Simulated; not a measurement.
# La3YO6: a trial structure relaxed, part 4 of 4

The task: take a trial cell of La3YO6 to zero force and stress.

DFT PBE, scalar-relativistic, plane waves, PAW. Earlier steps stand in the parts before.

## Step 5: Variant: mp_grid.shift [0.5, 0.5, 0.5], hubbard.sites [{species: La, l: f, u_eff: 1.0}], hubbard.double_counting fll

File input.yaml:

```yaml
crystal:
  lattice:
    - [3.8800151224, 0.0, 0.0]
    - [-1.9400075612, 3.360191663, 0.0]
    - [0.0, 0.0, 12.2272742087]
  atoms:
    - { symbol: La, position: [0.6666666667, 0.3333333333, 0.8725629298] }
    - { symbol: La, position: [0.3333333333, 0.6666666667, 0.1277337649] }
    - { symbol: La, position: [0.3333333333, 0.6666666667, 0.611575511] }
    - { symbol: "Y", position: [0.6666666667, 0.3333333333, 0.3713903223] }
    - { symbol: O, position: [0.6666666667, 0.3333333333, 0.1887829863] }
    - { symbol: O, position: [0.6666666667, 0.3333333333, 0.6726961281] }
    - { symbol: O, position: [0.3333333333, 0.6666666667, 0.3328522973] }
    - { symbol: O, position: [0.3333333333, 0.6666666667, 0.8211547353] }
    - { symbol: O, position: [0.0, 0.0, 0.0076182536] }
    - { symbol: O, position: [0.0, 0.0, 0.4936330713] }
basis:
  ecutwfc: 420
kpoints:
  mp_grid: { grid: [6, 6, 2], shift: [0.5, 0.5, 0.5] }
hamiltonian:
  xc: pbe
  hubbard: { sites: [{ species: La, l: f, u_eff: 1.0 }], double_counting: fll }
scf:
  occupations: { method: gaussian, width: 0.02 }
output:
  forces: true
  eigenvalues: true
  stress: true
```

Command:

```
dft run input.yaml --threads 1 --pin off --max-ram 2560MiB --backend cpu --events-out ev --progress --plain --runs-dir out
```

Output:

```text
Warning: crystal.symmetry: narrowed to the stabiliser of the k-point mesh — unitary ops 6 → 2; excluded 4 operations that carry a point of the 6×6×2 mesh (shift [0.5, 0.5, 0.5]) off the mesh (the run samples exactly the mesh kpoints.mp_grid names, as under crystal.symmetry.detect: false, and its converged state has the mesh's symmetry, not the crystal's; ε∞, the Born charges and the force constants of a linear response (`dielectric:` by the response, `phonons.method: dfpt`) are averaged over those of the crystal's operations that the state keeps within a tolerance, where `mesh_tensors`, `unaveraged_element` or `gamma_mean_max_change_ev_ang2` stands beside them; a row that `dielectric.field_direction` solves alone is averaged likewise, with nothing beside; a Γ-centred mesh of equal divisions is mapped onto itself by every operation and keeps the whole group, as does a half-shifted one under kpoints.further_shifts: images)
Warning: RAYON_NUM_THREADS=1 ignored (pool sized by the plan → 1); use --threads N
La: projections on atomic orbitals take those of the free atom [Kr 4d10] 4f0 5s2 5p6 5d1 6s2, of charge +0.00 (hamiltonian.pseudopotentials.projection_atoms); the dataset's partial waves leave at most 1.9e-5 of an orbital's norm unspanned inside its sphere
Y: projections on atomic orbitals take those of the free atom [Ar 3d10] 4s2 4p6 4d1 5s2, of charge +0.00 (hamiltonian.pseudopotentials.projection_atoms); the dataset's partial waves leave at most 3.7e-6 of an orbital's norm unspanned inside its sphere
O: projections on atomic orbitals take those of the free atom [He] 2s2 2p4, of charge +0.00 (hamiltonian.pseudopotentials.projection_atoms); the dataset's partial waves leave at most 1.9e-8 of an orbital's norm unspanned inside its sphere
Engine: dft, x86_64-unknown-linux-gnu
Pseudopotentials: kind: paw
Pseudopotential: La, paw, valence charge 11, recommended cutoff 420 eV (normal), La.paw
Pseudopotential: Y, paw, valence charge 11, recommended cutoff 420 eV (normal), Y.paw
Pseudopotential: O, paw, valence charge 6, recommended cutoff 420 eV (normal), O.paw
Functional definition: PBE
  parameter kappa = 0.804
  parameter beta = 0.06672455060314922
  exchange = pbe_x(kappa = kappa, mu = beta*pi^2/3)
  correlation = pbe_c(beta = beta)
Crystal: 10 atoms, lattice volume = 159.414 Å³
Basis set: ecut = 420 eV, 3149 PW (Γ), exchange–correlation on 54×54×180 points (8 copies of the dense FFT grid, shifted against one another)
Bands: 50, of which v1, the nominal top of the filled ones, is band 40 counted from 1 (39 counted from 0)
Symmetry: 2 space group operations
k-points: 21 of 72 (time reversal used)
Non-local potential: La, projectors of the file, l = 0: 3, l = 1: 2, l = 2: 2, l = 3: 3
Non-local potential: Y, projectors of the file, l = 0: 3, l = 1: 2, l = 2: 2, l = 3: 1
Non-local potential: O, projectors of the file, l = 0: 2, l = 1: 2, l = 2: 1
PAW form: soft (Blöchl's): semilocal exchange-correlation on the pseudo side does not see the compensation charge
PAW one-centre angular grid: La, 590 points (default); XC on 64 Gauss nodes
PAW one-centre angular grid: Y, 590 points (default); XC on 64 Gauss nodes
PAW one-centre angular grid: O, 110 points (default); XC on 64 Gauss nodes
Initial density: superposition of atomic densities (chi_scale 0.1, normalization cell, long waves of neutral atoms under a Hubbard term (reshape's long-wave potential 0.51 eV rms, cloud 2.73 Å wide))
Initial wavefunctions: pseudopotential atomic-orbital guess
Functional: x = pbe(κ = 0.804, μ = 0.2195149727645171), c = pbe(β = 0.06672455060314922)
SCF iter   1: F=—  HF=-26023.136784 eV  |F-HF|=—  |Δ(HF+E_count)|=         —  Δρ=5.57e-2  dr2=5.24e0  ethr=3.10e-3  ⟨swp⟩=5.3  Hψ=3797  notcnv=0
preconditioner: auto → Resta (q_TF=auto, 2.432 Å⁻¹)  ε∞=4.9  [insulator: Δε(μ)=2.846 eV  Ē_g=12.576 eV  σ=0.020 eV  W_gap=1.00  n_scr=50 (ndim 8)  ℏωp=25.0 eV  f_vac=0.000  D(μ)=0.00/eV (n_scr^D=0)  ε∞_Penn≈4.9]
SCF iter   2: F=—  HF=-26022.530833 eV  |F-HF|=—  |Δ(HF+E_count)|=   6.06e-1  Δρ=2.77e-2  dr2=1.63e0  ethr=3.10e-3  ⟨swp⟩=5.3  Hψ=2217  notcnv=0  defer=115
SCF iter   3: F=—  HF=-26022.386307 eV  |F-HF|=—  |Δ(HF+E_count)|=   1.45e-1  Δρ=1.74e-2  dr2=5.17e-1  ethr=2.04e-3  ⟨swp⟩=4.0  Hψ=2039  notcnv=0  defer=119
SCF iter   4: F=—  HF=-26022.374875 eV  |F-HF|=—  |Δ(HF+E_count)|=   1.14e-2  Δρ=3.90e-3  dr2=2.86e-2  ethr=6.46e-4  ⟨swp⟩=7.5  Hψ=2100  notcnv=0  defer=121
SCF iter   5: F=—  HF=-26022.392634 eV  |F-HF|=—  |Δ(HF+E_count)|=   1.78e-2  Δρ=2.97e-3  dr2=1.31e-2  ethr=3.58e-5  ⟨swp⟩=4.8  Hψ=2042  notcnv=0  defer=121
SCF iter   6: F=—  HF=-26022.394504 eV  |F-HF|=—  |Δ(HF+E_count)|=   1.87e-3  Δρ=8.95e-4  dr2=1.47e-3  ethr=1.63e-5  ⟨swp⟩=4.3  Hψ=1802  notcnv=0  defer=120
SCF iter   7: F=—  HF=-26022.396125 eV  |F-HF|=—  |Δ(HF+E_count)|=   1.62e-3  Δρ=2.31e-4  dr2=1.03e-4  ethr=1.84e-6  ⟨swp⟩=3.6  Hψ=1758  notcnv=0  defer=119
SCF iter   8: F=—  HF=-26022.396341 eV  |F-HF|=—  |Δ(HF+E_count)|=   2.15e-4  Δρ=1.87e-4  dr2=4.83e-5  ethr=1.29e-7  ⟨swp⟩=2.0  Hψ=1735  notcnv=0  defer=119
SCF iter   9: F=—  HF=-26022.396337 eV  |F-HF|=—  |Δ(HF+E_count)|=   3.12e-6  Δρ=5.12e-5  dr2=4.26e-6  ethr=6.04e-8  ⟨swp⟩=2.0  Hψ=1699  notcnv=0  defer=119
SCF iter  10: F=—  HF=-26022.396341 eV  |F-HF|=—  |Δ(HF+E_count)|=   3.15e-6  Δρ=1.15e-5  dr2=2.82e-7  ethr=5.32e-9  ⟨swp⟩=2.5  Hψ=1662  notcnv=0  defer=119
SCF iter  11: F=—  HF=-26022.396341 eV  |F-HF|=—  |Δ(HF+E_count)|=   2.62e-7  Δρ=1.04e-5  dr2=1.54e-7  ethr=1.25e-10  ⟨swp⟩=24.4  Hψ=7617  notcnv=0
SCF iter  12: F=-26022.396341 eV  HF=-26022.396341 eV  |F-HF|=2.84e-9  |Δ(HF+E_count)|=   2.81e-8  Δρ=2.04e-6  dr2=6.18e-9  ethr=1.25e-10  ⟨swp⟩=5.0  Hψ=3370  notcnv=0
SCF 1 converged in 12 iterations: F = -26022.396341 eV  dr2 = 6.18e-9
SCF converged after 12 iterations
Free energy (F): -26022.396341 eV
Harris-Foulkes:  -26022.396341 eV  (|F-HF|=2.84e-9)
Internal energy: -26022.396341 eV  (E = F + TS)
E sigma→0 (E₀):  -26022.396341 eV
Fermi energy:    11.456974 eV
--- Per-component energies (eV) ---
  E_band       = -97.968129
  E_kinetic    = 1937.419398
  E_local      = -3354.087773  (includes V_loc(G=0)·N_el)
  E_nonlocal   = 624.372162
  E_hartree    = 1184.297053
  E_xc         = -1041.682618
  E_vxc        = -1216.454005  (∫ρ·V_xc dr)
  E_hubbard    = 0.365363  (on-site DFT+U / exact-exchange correction)
  E_vhub       = 0.357525  (the Hubbard potential's part of the band-sum identity)
  E_paw        = -20022.786077  (= ΣΔE_a)
  E_vpaw       = -458.183704  (= ΣTr[D̂ρ^β])
  E_aug_tail   = 0.014598  (compensation charges beyond the density's cutoff)
  E_ewald      = -5350.308447
  E_smearing   = -0.000000  (= −TS)
  E_closure    = 0.000000  (closes the sum)
  Σ components = -26022.396341   (vs F -26022.396341, Δ=0.00e0)
--- Forces (eV/Å), atoms counted from 1 ---
  atom   1  La    -0.00000542     0.00000313     0.00021836
  atom   2  La     0.00000465    -0.00000268     0.00158500
  atom   3  La    -0.00000294     0.00000170     0.00916190
  atom   4  Y      0.00000618    -0.00000357    -0.01188868
  atom   5  O      0.00000151    -0.00000087     0.02158846
  atom   6  O      0.00000270    -0.00000156     0.00641963
  atom   7  O      0.00000052    -0.00000030     0.01817526
  atom   8  O     -0.00000544     0.00000314    -0.01061521
  atom   9  O     -0.00000259     0.00000150    -0.00655844
  atom  10  O      0.00000088    -0.00000051    -0.02810356
  max |Σ_I F_I| component: 1.73e-5 eV/Å
--- Stress (GPa, compression-positive) ---
        0.362312      -0.000156       0.000011
       -0.000156       0.362132      -0.000006
        0.000011      -0.000006       0.312130
  P = ⅓ Tr σ = 0.3455 GPa (3.455 kbar)
--- Band table (eV; the first three rows and the last of 21) ---
  k-point 0: bands = ["-30.6441", "-20.4257", "-20.3135", "-20.1396", "-11.0278", "-10.6634", "-10.5486", "-7.3905", "-7.0169", "-6.5663", "-6.3831", "-6.0511", "-5.6970", "-3.9369", "-3.8428", "-3.8301", "-3.6332", "-3.4905", "-3.3991", "-3.3078", "-3.1023", "-2.5855", "6.7214", "6.8711", "6.9149", "7.0560", "7.1575", "7.2240", "7.3376", "7.4108", "7.4970", "7.8080", "8.0919", "8.2878", "8.7520", "8.8957", "8.9820", "9.1537", "9.3199", "9.4119", "13.9757", "14.1220", "14.3708", "14.4678", "14.5539", "14.7130", "14.7779", "14.8936", "15.0544", "15.1063"]
  k-point 1: bands = ["-30.6332", "-20.3480", "-20.2415", "-20.0778", "-11.0267", "-10.9189", "-10.5929", "-7.6714", "-7.4067", "-7.2555", "-6.3448", "-5.9273", "-5.7407", "-4.1538", "-4.0061", "-3.8828", "-3.7975", "-3.6305", "-3.4883", "-2.8757", "-2.7011", "-2.2542", "6.6996", "7.0067", "7.2009", "7.2181", "7.3630", "7.5377", "7.6077", "7.8404", "7.9239", "7.9567", "8.2376", "8.3883", "8.7965", "8.8771", "8.9874", "9.1092", "9.2670", "9.4481", "13.7547", "13.9911", "14.3452", "14.6003", "14.7116", "14.8432", "14.9090", "15.0074", "15.0536", "15.0949"]
  k-point 2: bands = ["-30.6332", "-20.3480", "-20.2415", "-20.0778", "-11.0267", "-10.9189", "-10.5929", "-7.6702", "-7.3950", "-7.2731", "-6.3399", "-5.9068", "-5.7624", "-4.1508", "-4.0048", "-3.8934", "-3.7867", "-3.6202", "-3.5038", "-2.8761", "-2.7010", "-2.2518", "6.7080", "6.9923", "7.1589", "7.2310", "7.4871", "7.5277", "7.5757", "7.7390", "7.8574", "8.1140", "8.2652", "8.2854", "8.7925", "8.9118", "9.0148", "9.0812", "9.2911", "9.4406", "13.6157", "14.1862", "14.3057", "14.5576", "14.7380", "14.8091", "14.9904", "15.0065", "15.0559", "15.1073"]
  k-point 20: bands = ["-30.6268", "-20.3012", "-20.1978", "-20.0413", "-11.1321", "-10.9606", "-10.6015", "-7.9198", "-7.6682", "-7.6111", "-6.1132", "-5.8385", "-5.6317", "-4.1841", "-4.1423", "-4.0335", "-3.8392", "-3.8188", "-3.7094", "-2.7300", "-2.4252", "-2.0342", "6.4240", "6.8891", "7.3478", "7.3710", "7.3989", "7.7561", "7.7926", "8.0708", "8.2880", "8.4083", "8.5728", "8.5774", "8.7858", "8.9347", "9.0180", "9.0688", "9.2793", "9.3752", "13.4563", "14.1647", "14.3471", "14.6163", "14.8019", "14.8804", "14.9170", "15.0029", "15.0463", "15.0886"]
Occupation matrices written to <dir>
```

Wall time 38 s (1 thread of Intel Xeon Platinum 8488C (Sapphire Rapids), shared host); peak memory 0.65 GiB.

| run | ending | energy change | pressure (GPa) | gap (eV) | force (eV/Å) | cycles | time |
| --- | --- | --- | --- | --- | --- | --- | --- |
| step 4 | converged | 0 | 0.0 | 3.90 | 0.01 | - | 66 s |
| variant | converged | +38.4 meV/atom (U changed: no physical gain or loss) | 0.3 | 4.00 | 0.03 | 12 | 38 s |

Changing the k-point mesh and Hubbard U moves the energy by +38.4 meV/atom, and the pressure goes from 0.0 to 0.3 GPa and the gap on the mesh goes from 3.90 to 4.00 eV. The U term adds an energy of its own, so the shift says nothing about which run is better. A gap read on a mesh depends on which points the mesh holds, and a coarse mesh shifts the density too.

## Step 6: Results

The summary covers parts 1 to 4. Changes of volume or cell count from the first structure of part 1.

```
                                                              quantity                                                                        value
                                symmetry at the end (tolerance 0.02 Å)                                                   space group P3m1 (No. 156)
                                                     conventional cell  a = 3.880 Å, b = 3.880 Å, c = 12.227 Å, α = 90.00°, β = 90.00°, γ = 120.00°
                                                                volume                                                                15.94 Å³/atom
energy over the elements (uncorrected; H, N, O, F and Cl as molecules)                                                                -3.40 eV/atom
                                                       gap on the mesh                                                                      3.90 eV
```

The space group P3m1 (No. 156) is kept, and the volume per atom shrinks by 6.8 % from the first guess. A negative formation energy is needed for stability but isn't enough; other structures and compounds were not set against it here. No finished test with a distortion of lower symmetry is shown, so the end may be a saddle point. These runs have no spin-orbit coupling; with La it would split and shift bands.
